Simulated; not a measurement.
# WAu: one candidate of a structure search

The task: take a trial cell of WAu to zero force and stress.

Program: an electronic-structure code. Level of theory: DFT PBE, scalar-relativistic, plane waves, PAW. These are calculated values, not measurements.

## Step 1: The system as given

The structure is hexagonal, space group P6_3/mmc (No. 194). The conventional cell has a = 3.875 Å, b = 3.875 Å, c = 5.681 Å, α = 90.00°, β = 90.00°, γ = 120.00°. W (site symmetry -6m2) has 6 Au at 2.65 Å in its first shell of neighbours. Au (site symmetry -3m) has 6 W at 2.65 Å and 2 Au at 2.84 Å in its first shell of neighbours.

As a file:

```xyz
4
Lattice="3.8747 0.0000 0.0000 -1.9373 3.3556 0.0000 0.0000 0.0000 5.6807" Properties=species:S:1:pos:R:3 pbc="T T T"
W     1.9373    1.1185    1.4202
W     0.0000    2.2370    4.2606
Au    0.0000    0.0000    0.0000
Au    0.0000    0.0000    2.8404
```

A structure generator made this guess: species swapped into a database cell of CrSb (P6_3/mmc, No. 194), with Au on the Cr sites and W on the Sb sites. The dimensions are guesses.

## Step 2: The guess as it stands, on a coarse mesh

The input, input.yaml:

```yaml
crystal:
  lattice:
    - [3.87467064, 0.0, 0.0]
    - [-1.93733532, 3.35556321, 0.0]
    - [0.0, 0.0, 5.68074564]
  atoms:
    - { symbol: W, position: [0.66666667, 0.33333333, 0.25] }
    - { symbol: W, position: [0.33333333, 0.66666667, 0.75] }
    - { symbol: Au, position: [0.0, 0.0, 0.0] }
    - { symbol: Au, position: [0.0, 0.0, 0.5] }
basis:
  ecutwfc: 420
kpoints:
  mp_grid: { grid: [6, 6, 4] }
hamiltonian:
  xc: pbe
scf:
  occupations: { method: gaussian, width: 0.1 }
  lower_state_search: "off"
output:
  forces: true
  stress: true
  eigenvalues: true
```

On the command line:

```sh
$ dft run input.yaml --threads 1 --pin off --max-ram 2560MiB --backend cpu --events-out ev --progress --plain --runs-dir out
```

The program printed, shortened:

```text
[...]
SCF converged after 7 iterations
Free energy (F): -47062.145242 eV
[...]
E sigma→0 (E₀):  -47062.131062 eV
Entropy (-TS):   -0.028360 eV (-7.090 meV/atom)
Fermi energy:    19.264203 eV
[...]
--- Forces (eV/Å), atoms counted from 1 ---
  atom   1  W      0.00000000    -0.00000000     0.00000000
  atom   2  W     -0.00000000     0.00000000     0.00000000
  atom   3  Au    -0.00000000    -0.00000000     0.00000000
  atom   4  Au    -0.00000000     0.00000000     0.00000000
[...]
--- Stress (GPa, compression-positive) ---
       12.255182      -0.000000       0.000000
       -0.000000      12.255182       0.000000
        0.000000       0.000000      12.319189
  P = ⅓ Tr σ = 12.2765 GPa (122.765 kbar)
--- Band table (eV; the first three rows and the last of 21) ---
[...]
```

Run time: 2.1 s. Hardware: 1 thread of AMD EPYC 7B13 (Zen 3), shared host; peak memory 0.41 GiB.

From the probe: pressure 12.3 GPa, largest force 0.00 eV/Å, gap on this mesh none (metal). A guess like this is first relaxed loosely on the coarse mesh.

## Step 3: Rough relaxation on the coarse mesh

Edit input.yaml of step 2 so:

```diff
@@ -23 +23,6 @@
   eigenvalues: true
+relax:
+  adjacent_minimum: "off"
+  f_tol: 0.04
+  max_steps: 70
+  cell: { stress_tol: 0.4 }
```

On the command line:

```sh
$ dft run input.yaml --threads 1 --pin off --max-ram 2560MiB --backend cpu --events-out ev --progress --plain --runs-dir out
```

The program printed:

```text
Warning: RAYON_NUM_THREADS=1 ignored (pool sized by the plan → 1); use --threads N
Engine: dft, x86_64-unknown-linux-gnu
Pseudopotentials: kind: paw
Pseudopotential: W, paw, valence charge 14, recommended cutoff 420 eV (normal), W.paw
Pseudopotential: Au, paw, valence charge 19, recommended cutoff 420 eV (normal), Au.paw
Functional definition: PBE
  parameter kappa = 0.804
  parameter beta = 0.06672455060314922
  exchange = pbe_x(kappa = kappa, mu = beta*pi^2/3)
  correlation = pbe_c(beta = beta)
Crystal: 4 atoms, lattice volume = 73.859 Å³
Basis set: ecut = 420 eV, 1483 PW (Γ), exchange–correlation on 54×54×80 points (8 copies of the dense FFT grid, shifted against one another)
Bands: 40, of which v1, the nominal top of the filled ones, is band 33 counted from 1 (32 counted from 0)
Symmetry: 24 space group operations
Space group: P63/mmc (ITA 194), of the structure as read, at distance tolerance 4.2e-5 Å
k-points: 21 of 144
Non-local potential: W, projectors of the file, l = 0: 3, l = 1: 2, l = 2: 2, l = 3: 1
Non-local potential: Au, projectors of the file, l = 0: 3, l = 1: 2, l = 2: 2, l = 3: 1
PAW form: soft (Blöchl's): semilocal exchange-correlation on the pseudo side does not see the compensation charge
PAW one-centre angular grid: W, 590 points (default); XC on 64 Gauss nodes
PAW one-centre angular grid: Au, 590 points (default); XC on 64 Gauss nodes
Initial density: superposition of atomic densities (neutral atoms: chi_scale 0, normalization atom), corrected by the library's trained network
Initial wavefunctions: pseudopotential atomic-orbital guess
Functional: x = pbe(κ = 0.804, μ = 0.2195149727645171), c = pbe(β = 0.06672455060314922)
SCF iter   1: F=—  HF=-47062.148684 eV  |F-HF|=—  |Δ(HF+E_count)|=         —  Δρ=8.60e-3  dr2=4.20e-2  ethr=1.77e-3  ⟨swp⟩=5.2  Hψ=2829  notcnv=0
preconditioner: auto → Kerker (q_TF=auto, 2.678 Å⁻¹)  [metal: Δε(μ)=0.034 eV  Ē_g=6.385 eV  σ=0.100 eV  W_gap=0.19  n_scr=22 (ndim 8)  ℏωp=25.2 eV  f_vac=0.000  D(μ)=5.55/eV (n_scr^D=54)]
SCF iter   2: F=—  HF=-47062.146227 eV  |F-HF|=—  |Δ(HF+E_count)|=   2.46e-3  Δρ=4.93e-3  dr2=1.26e-2  ethr=6.36e-5  ⟨swp⟩=1.8  Hψ=1071  notcnv=0
SCF iter   3: F=—  HF=-47062.145196 eV  |F-HF|=—  |Δ(HF+E_count)|=   1.03e-3  Δρ=6.67e-4  dr2=2.73e-4  ethr=1.91e-5  ⟨swp⟩=2.2  Hψ=1077  notcnv=0
SCF iter   4: F=—  HF=-47062.145238 eV  |F-HF|=—  |Δ(HF+E_count)|=   4.23e-5  Δρ=1.80e-4  dr2=2.63e-5  ethr=4.14e-7  ⟨swp⟩=2.0  Hψ=1097  notcnv=0
SCF iter   5: F=—  HF=-47062.145242 eV  |F-HF|=—  |Δ(HF+E_count)|=   3.92e-6  Δρ=4.39e-5  dr2=1.84e-6  ethr=3.98e-8  ⟨swp⟩=2.1  Hψ=1122  notcnv=0
SCF iter   6: F=—  HF=-47062.145242 eV  |F-HF|=—  |Δ(HF+E_count)|=   2.11e-8  Δρ=1.15e-5  dr2=1.46e-7  ethr=2.78e-9  ⟨swp⟩=2.0  Hψ=1162  notcnv=0
SCF iter   7: F=-47062.145242 eV  HF=-47062.145242 eV  |F-HF|=7.86e-10  |Δ(HF+E_count)|=   1.14e-9  Δρ=3.06e-6  dr2=5.40e-9  ethr=1.52e-10  ⟨swp⟩=7.9  Hψ=2986  notcnv=0
SCF 1 converged in 7 iterations: F = -47062.145242 eV  dr2 = 5.40e-9
relax step   1: F+E_penalty+E_count = -47062.14524195 eV  Δ(F+E_penalty+E_count) = +0.000e0 eV  max|allowed force component| = 1.110e-16 eV/Å  Δτ_max = 0.0000 Å  P = +12.277 GPa  Ω = 73.859 Å³  (7 SCF iters, dr2 threshold 1.00e-7 eV, accepted)
Crystal: 4 atoms, lattice volume = 85.059 Å³
Basis set: ecut = 420 eV, 1663 PW (Γ), exchange–correlation on 54×54×80 points (8 copies of the dense FFT grid, shifted against one another)
Initial density: handed on by an earlier stage of this run
Initial wavefunctions: those handed on with the density
iter 1 solved again at ethr=1.40e-3 eV; its pass at ethr=3.10e-3 eV (dr2=9.23e-1 eV) is discarded
SCF iter   1: F=—  HF=-47062.200015 eV  |F-HF|=—  |Δ(HF+E_count)|=         —  Δρ=2.36e-2  dr2=9.24e-1  ethr=1.40e-3  ⟨swp⟩=1.0  Hψ=4292  notcnv=0
preconditioner: auto → Kerker (q_TF=auto, 2.615 Å⁻¹)  [metal: Δε(μ)=0.035 eV  Ē_g=5.742 eV  σ=0.100 eV  W_gap=0.20  n_scr=22 (ndim 8)  ℏωp=23.5 eV  f_vac=0.000  D(μ)=5.98/eV (n_scr^D=54)]
SCF iter   2: F=—  HF=-47062.064187 eV  |F-HF|=—  |Δ(HF+E_count)|=   1.36e-1  Δρ=1.14e-2  dr2=2.19e-1  ethr=1.40e-3  ⟨swp⟩=1.9  Hψ=911  notcnv=0
SCF iter   3: F=—  HF=-47062.022153 eV  |F-HF|=—  |Δ(HF+E_count)|=   4.20e-2  Δρ=2.16e-3  dr2=4.39e-3  ethr=3.32e-4  ⟨swp⟩=1.2  Hψ=1030  notcnv=0  defer=3
SCF iter   4: F=—  HF=-47062.021626 eV  |F-HF|=—  |Δ(HF+E_count)|=   5.27e-4  Δρ=4.91e-4  dr2=2.90e-4  ethr=6.64e-6  ⟨swp⟩=2.0  Hψ=1499  notcnv=0  defer=3
SCF iter   5: F=—  HF=-47062.021507 eV  |F-HF|=—  |Δ(HF+E_count)|=   1.19e-4  Δρ=1.39e-4  dr2=2.53e-5  ethr=4.39e-7  ⟨swp⟩=2.1  Hψ=1191  notcnv=0  defer=3
SCF iter   6: F=—  HF=-47062.021505 eV  |F-HF|=—  |Δ(HF+E_count)|=   2.40e-6  Δρ=4.92e-5  dr2=3.03e-6  ethr=3.83e-8  ⟨swp⟩=2.0  Hψ=1160  notcnv=0  defer=3
SCF iter   7: F=-47062.021505 eV  HF=-47062.021505 eV  |F-HF|=5.40e-8  |Δ(HF+E_count)|=   1.36e-7  Δρ=1.28e-5  dr2=1.44e-7  ethr=6.06e-10  ⟨swp⟩=9.0  Hψ=3271  notcnv=0
SCF 2 converged in 7 iterations: F = -47062.021505 eV  dr2 = 1.44e-7
relax step   2: F+E_penalty+E_count = -47062.02150494 eV  Δ(F+E_penalty+E_count) = +1.237e-1 eV  max|allowed force component| = 3.701e-17 eV/Å  Δτ_max = 0.0000 Å  P = -12.228 GPa  Ω = 85.059 Å³  energy of the carried Pulay correction = -4.384e-3 eV  (7 SCF iters, dr2 threshold 4.00e-7 eV, rejected (line search))
Crystal: 4 atoms, lattice volume = 79.078 Å³
Basis set: ecut = 420 eV, 1555 PW (Γ), exchange–correlation on 54×54×80 points (8 copies of the dense FFT grid, shifted against one another)
iter 1 solved again at ethr=3.34e-4 eV; its pass at ethr=3.10e-3 eV (dr2=2.20e-1 eV) is discarded
SCF iter   1: F=—  HF=-47062.339600 eV  |F-HF|=—  |Δ(HF+E_count)|=         —  Δρ=1.24e-2  dr2=2.22e-1  ethr=3.34e-4  ⟨swp⟩=1.0  Hψ=3512  notcnv=0
preconditioner: auto → Kerker (q_TF=auto, 2.647 Å⁻¹)  [metal: Δε(μ)=0.020 eV  Ē_g=5.748 eV  σ=0.100 eV  W_gap=0.11  n_scr=22 (ndim 8)  ℏωp=24.3 eV  f_vac=0.000  D(μ)=6.65/eV (n_scr^D=96)]
SCF iter   2: F=—  HF=-47062.310453 eV  |F-HF|=—  |Δ(HF+E_count)|=   2.91e-2  Δρ=6.20e-3  dr2=5.77e-2  ethr=3.34e-4  ⟨swp⟩=1.0  Hψ=840  notcnv=0
SCF iter   3: F=—  HF=-47062.300129 eV  |F-HF|=—  |Δ(HF+E_count)|=   1.03e-2  Δρ=1.08e-3  dr2=1.32e-3  ethr=8.74e-5  ⟨swp⟩=2.1  Hψ=1121  notcnv=0
SCF iter   4: F=—  HF=-47062.299887 eV  |F-HF|=—  |Δ(HF+E_count)|=   2.42e-4  Δρ=2.05e-4  dr2=4.81e-5  ethr=2.00e-6  ⟨swp⟩=2.1  Hψ=1275  notcnv=0
SCF iter   5: F=—  HF=-47062.299867 eV  |F-HF|=—  |Δ(HF+E_count)|=   1.97e-5  Δρ=5.42e-5  dr2=4.39e-6  ethr=7.29e-8  ⟨swp⟩=2.1  Hψ=1257  notcnv=0
SCF iter   6: F=—  HF=-47062.299865 eV  |F-HF|=—  |Δ(HF+E_count)|=   2.01e-6  Δρ=1.53e-5  dr2=2.40e-7  ethr=6.64e-9  ⟨swp⟩=2.0  Hψ=1189  notcnv=0
SCF iter   7: F=—  HF=-47062.299865 eV  |F-HF|=—  |Δ(HF+E_count)|=   5.87e-8  Δρ=3.50e-6  dr2=1.14e-8  ethr=3.64e-10  ⟨swp⟩=2.1  Hψ=981  notcnv=0
SCF iter   8: F=-47062.299865 eV  HF=-47062.299865 eV  |F-HF|=6.18e-10  |Δ(HF+E_count)|=   4.02e-9  Δρ=1.10e-6  dr2=1.27e-9  ethr=3.88e-12  ⟨swp⟩=5.3  Hψ=2816  notcnv=0
SCF 3 converged in 8 iterations: F = -47062.299865 eV  dr2 = 1.27e-9
relax step   3: F+E_penalty+E_count = -47062.29986530 eV  Δ(F+E_penalty+E_count) = -1.546e-1 eV  max|allowed force component| = 2.174e-16 eV/Å  Δτ_max = 0.0000 Å  P = -1.736 GPa  Ω = 79.078 Å³  energy of the carried Pulay correction = -2.125e-3 eV  (8 SCF iters, accepted)
Crystal: 4 atoms, lattice volume = 78.318 Å³
iter 1 solved again at ethr=5.15e-6 eV; its pass at ethr=3.10e-3 eV (dr2=3.40e-3 eV) is discarded
SCF iter   1: F=—  HF=-47062.305268 eV  |F-HF|=—  |Δ(HF+E_count)|=         —  Δρ=1.68e-3  dr2=4.09e-3  ethr=5.15e-6  ⟨swp⟩=2.1  Hψ=3453  notcnv=0
preconditioner: auto → Kerker (q_TF=auto, 2.652 Å⁻¹)  [metal: Δε(μ)=0.027 eV  Ē_g=5.926 eV  σ=0.100 eV  W_gap=0.15  n_scr=22 (ndim 8)  ℏωp=24.5 eV  f_vac=0.000  D(μ)=6.29/eV (n_scr^D=72)]
SCF iter   2: F=—  HF=-47062.304718 eV  |F-HF|=—  |Δ(HF+E_count)|=   5.50e-4  Δρ=8.15e-4  dr2=9.77e-4  ethr=5.15e-6  ⟨swp⟩=1.0  Hψ=842  notcnv=0
SCF iter   3: F=—  HF=-47062.304517 eV  |F-HF|=—  |Δ(HF+E_count)|=   2.01e-4  Δρ=1.64e-4  dr2=4.13e-5  ethr=1.48e-6  ⟨swp⟩=2.0  Hψ=1003  notcnv=0
SCF iter   4: F=—  HF=-47062.304489 eV  |F-HF|=—  |Δ(HF+E_count)|=   2.77e-5  Δρ=4.61e-5  dr2=1.79e-6  ethr=6.26e-8  ⟨swp⟩=2.1  Hψ=1150  notcnv=0
iter 5 did not close the SCF: its close was put off for the readings that it lacked (scf_convergence_deferred on its scf_iter line)
SCF iter   5: F=-47062.304489 eV  HF=-47062.304489 eV  |F-HF|=9.12e-8  |Δ(HF+E_count)|=   4.15e-7  Δρ=1.22e-5  dr2=1.72e-7  ethr=2.71e-9  ⟨swp⟩=2.0  Hψ=1206  notcnv=0
SCF iter   6: F=-47062.304489 eV  HF=-47062.304489 eV  |F-HF|=1.04e-9  |Δ(HF+E_count)|=   2.52e-8  Δρ=2.95e-6  dr2=9.29e-9  ethr=2.61e-10  ⟨swp⟩=2.5  Hψ=2815  notcnv=0
SCF 4 converged in 6 iterations: F = -47062.304489 eV  dr2 = 9.29e-9
relax step   4: F+E_penalty+E_count = -47062.30448869 eV  Δ(F+E_penalty+E_count) = -4.623e-3 eV  max|allowed force component| = 2.220e-16 eV/Å  Δτ_max = 0.0000 Å  P = -0.014 GPa  Ω = 78.318 Å³  energy of the carried Pulay correction = -1.828e-3 eV  (6 SCF iters, dr2 threshold 4.00e-7 eV, accepted)
Initial wavefunctions: pseudopotential atomic-orbital guess (no wavefunctions were taken with the density)
iter 1 solved again at ethr=9.49e-8 eV; its pass at ethr=3.10e-3 eV (dr2=6.26e-5 eV) is discarded
SCF iter   1: F=—  HF=-47062.305908 eV  |F-HF|=—  |Δ(HF+E_count)|=         —  Δρ=3.07e-4  dr2=3.78e-6  ethr=9.49e-8  ⟨swp⟩=3.5  Hψ=4848  notcnv=0
preconditioner: auto → Kerker (q_TF=auto, 2.652 Å⁻¹)  [metal: Δε(μ)=0.030 eV  Ē_g=5.945 eV  σ=0.100 eV  W_gap=0.17  n_scr=22 (ndim 8)  ℏωp=24.5 eV  f_vac=0.000  D(μ)=6.25/eV (n_scr^D=72)]
SCF iter   2: F=—  HF=-47062.306068 eV  |F-HF|=—  |Δ(HF+E_count)|=   1.60e-4  Δρ=1.57e-4  dr2=9.95e-7  ethr=5.72e-9  ⟨swp⟩=2.6  Hψ=1438  notcnv=0
SCF iter   3: F=—  HF=-47062.306132 eV  |F-HF|=—  |Δ(HF+E_count)|=   6.43e-5  Δρ=1.03e-5  dr2=1.01e-8  ethr=1.51e-9  ⟨swp⟩=2.2  Hψ=1534  notcnv=0
iter 4 did not close the SCF: its close was put off for the readings that it lacked (scf_convergence_deferred on its scf_iter line)
SCF iter   4: F=-47062.306133 eV  HF=-47062.306132 eV  |F-HF|=1.30e-9  |Δ(HF+E_count)|=   1.96e-7  Δρ=1.28e-6  dr2=7.51e-10  ethr=1.53e-11  ⟨swp⟩=2.5  Hψ=1467  notcnv=0
iter 5 did not close the SCF: its close was put off for the readings that it lacked (scf_convergence_deferred on its scf_iter line)
SCF iter   5: F=-47062.306133 eV  HF=-47062.306133 eV  |F-HF|=7.28e-12  |Δ(HF+E_count)|=   1.48e-9  Δρ=1.96e-7  dr2=3.51e-11  ethr=1.14e-12  ⟨swp⟩=2.8  Hψ=1558  notcnv=0
SCF iter   6: F=-47062.306133 eV  HF=-47062.306133 eV  |F-HF|=1.46e-11  |Δ(HF+E_count)|=  2.18e-11  Δρ=6.01e-8  dr2=3.30e-12  ethr=1.00e-12  ⟨swp⟩=2.0  Hψ=1919  notcnv=0
SCF 5 converged in 6 iterations: F = -47062.306133 eV  dr2 = 3.30e-12
relax step   5: F+E_penalty+E_count = -47062.30613250 eV  Δ(F+E_penalty+E_count) = -1.644e-3 eV  max|allowed force component| = 1.665e-16 eV/Å  Δτ_max = 0.0000 Å  P = -0.027 GPa  Ω = 78.318 Å³  stress off target by 8.40e-2 GPa  SCF on the basis re-selected at this cell (its energy is not comparable with the rows above)  (6 SCF iters)
basis re-selected at this cell: Δ(F+E_penalty+E_count) = -1.644e-3 eV, ΔP = -0.013 GPa vs the last step (what re-selecting the basis moved, of the pressure what is left beyond the Pulay correction that the steps carried, after the strain that the cell walked since its last selection, with what the two solves' SCF thresholds leave and, on support functions, any second-order correction that the steps lacked; it is no measure of the basis error at this ecutwfc). This SCF's stress stands 8.40e-2 GPa from its target on what of the cell is left free (relax.cell.stress_tol is 4.00e-1 GPa) and its largest allowed force component is 1.67e-16 eV/Å (relax.f_tol is 4.00e-2 eV/Å): within both
SCF converged after 6 iterations
Free energy (F): -47062.306133 eV
Harris-Foulkes:  -47062.306133 eV  (|F-HF|=1.46e-11)
Internal energy: -47062.274900 eV  (E = F + TS)
E sigma→0 (E₀):  -47062.290516 eV
Entropy (-TS):   -0.031233 eV (-7.808 meV/atom)
Fermi energy:    17.865248 eV
--- Per-component energies (eV) ---
  E_band       = -852.671447
  E_kinetic    = 2098.154845
  E_local      = -5922.713070  (includes V_loc(G=0)·N_el)
  E_nonlocal   = 143.276331
  E_hartree    = 2409.191719
  E_xc         = -986.216396
  E_vxc        = -1023.383892  (∫ρ·V_xc dr)
  E_paw        = -36533.598198  (= ΣΔE_a)
  E_vpaw       = -966.391726  (= ΣTr[D̂ρ^β])
  E_aug_tail   = 0.002641  (compensation charges beyond the density's cutoff)
  E_ewald      = -8270.372773
  E_smearing   = -0.031233  (= −TS)
  E_closure    = -0.000000  (closes the sum)
  Σ components = -47062.306133   (vs F -47062.306133, Δ=0.00e0)
--- Forces (eV/Å), atoms counted from 1 ---
  atom   1  W     -0.00000000    -0.00000000     0.00000000
  atom   2  W     -0.00000000     0.00000000     0.00000000
  atom   3  Au    -0.00000000     0.00000000     0.00000000
  atom   4  Au     0.00000000     0.00000000     0.00000000
  max |Σ_I F_I| component: 4.63e-17 eV/Å
--- Stress (GPa, compression-positive) ---
        0.000936       0.000000       0.000000
       -0.000000       0.000936       0.000000
        0.000000       0.000000      -0.084041
  P = ⅓ Tr σ = -0.0274 GPa (-0.274 kbar)
--- Band table (eV; the first three rows and the last of 21) ---
  k-point 0: bands = ["-88.6799", "-88.6760", "-56.8085", "-56.8065", "-40.1339", "-40.0871", "-40.0871", "-40.0759", "-40.0759", "-40.0207", "-21.0080", "-21.0080", "-21.0013", "-20.9834", "-20.9834", "-20.9291", "8.6783", "11.0516", "11.2999", "11.2999", "11.6234", "11.6234", "12.4292", "12.5394", "12.5394", "13.5392", "13.6198", "13.6198", "16.1390", "16.1390", "17.0913", "17.9183", "17.9183", "18.6203", "19.2544", "19.2544", "19.3939", "19.7385", "19.7385", "26.2856"]
  k-point 1: bands = ["-88.6793", "-88.6765", "-56.8082", "-56.8068", "-40.1174", "-40.0855", "-40.0855", "-40.0775", "-40.0775", "-40.0374", "-21.0044", "-21.0044", "-20.9908", "-20.9870", "-20.9870", "-20.9397", "9.0892", "11.3206", "11.5101", "11.5101", "11.7002", "11.7241", "11.7241", "12.4047", "12.4047", "12.9495", "13.0838", "13.0838", "16.6688", "16.6688", "17.2128", "17.8205", "17.8205", "18.3429", "19.3814", "19.3814", "19.7075", "19.7075", "20.9335", "25.5842"]
  k-point 2: bands = ["-88.6779", "-88.6779", "-56.8075", "-56.8075", "-40.0815", "-40.0815", "-40.0815", "-40.0815", "-40.0775", "-40.0775", "-20.9957", "-20.9957", "-20.9957", "-20.9957", "-20.9654", "-20.9654", "10.2297", "10.2297", "11.9035", "11.9035", "11.9035", "11.9035", "12.0387", "12.0387", "12.3184", "12.3184", "12.3184", "12.3184", "17.4224", "17.4224", "17.4224", "17.4224", "17.7269", "17.7269", "19.5941", "19.5941", "19.5941", "19.5941", "23.8553", "23.8553"]
  k-point 20: bands = ["-88.6779", "-88.6779", "-56.8070", "-56.8070", "-40.0841", "-40.0841", "-40.0820", "-40.0820", "-40.0784", "-40.0784", "-21.0136", "-21.0136", "-21.0104", "-21.0104", "-20.9564", "-20.9564", "11.7331", "11.7331", "12.2615", "12.2615", "12.3165", "12.3165", "12.5246", "12.5246", "12.7004", "12.7004", "13.0574", "13.0574", "14.9637", "14.9637", "17.4515", "17.4515", "17.6672", "17.6672", "18.4915", "18.4915", "19.5737", "19.5737", "20.8146", "20.8146"]
--- Relaxed structure (4 steps of the walk, 3 accepted, 1 SCFs on fresh bases) ---
  F+E_penalty+E_count = -47062.30613250 eV   max|allowed force component| = 1.665e-16 eV/Å   (the final SCF, on the basis selected at the relaxed cell)
  cell:  # Å, volume = 78.3176 Å³
    - [3.956900681822664, 2.964300137422833e-35, 0.0]
    - [-1.978450340911332, 3.4267765107103934, 0.0]
    - [0.0, 0.0, 5.775885742664281]
  atoms:
    - { symbol: W, position: [0.6666666666666666, 0.33333333333333326, 0.24999999999999997] }
    - { symbol: W, position: [0.33333333333333326, 0.6666666666666665, 0.75] }
    - { symbol: Au, position: [5.608281485082512e-35, -1.5395048522565429e-34, 7.859521936272413e-104] }
    - { symbol: Au, position: [5.611517529527421e-35, -1.5395048522565429e-34, 0.49999999999999994] }
```

Run time: 12 s. Hardware: 1 thread of AMD EPYC 7B13 (Zen 3), shared host; peak memory 0.45 GiB.

The steps of the relaxation:

| step | E - E(step 1) (eV/cell) | largest force component (eV/Å) | pressure (GPa) | volume (Å³) |
| --- | --- | --- | --- | --- |
| 1 | 0.0000 | 0.0000 | 12.28 | 73.86 |
| 2 | 0.1237 | 0.0000 | -12.23 | 85.06 |
| 3 | -0.1546 | 0.0000 | -1.74 | 79.08 |
| 4 | -0.1592 | 0.0000 | -0.01 | 78.32 |
| 5 | -0.1609 | 0.0000 | -0.03 | 78.32 |

Step 1 is the start. Step 5 repeats the geometry before it on a plane-wave basis chosen anew for that cell, so its energy need not be comparable with the rows above. Step 2 was tried and not accepted.

|  | before | after | change |
| --- | --- | --- | --- |
| a (Å) | 3.875 | 3.957 | +2.1 % |
| b (Å) | 3.875 | 3.957 | +2.1 % |
| c (Å) | 5.681 | 5.776 | +1.7 % |
| volume (Å³/atom) | 18.46 | 19.58 | +6.0 % |
| shortest distance (Å) | 2.650 | 2.703 | +2.0 % |
| space group (0.01 Å) | P6_3/mmc | P6_3/mmc | same |

Forces and stress were held to the start's 24 operations: a distortion of lower symmetry was not tested.

(Part 1 of 2 ends here.)
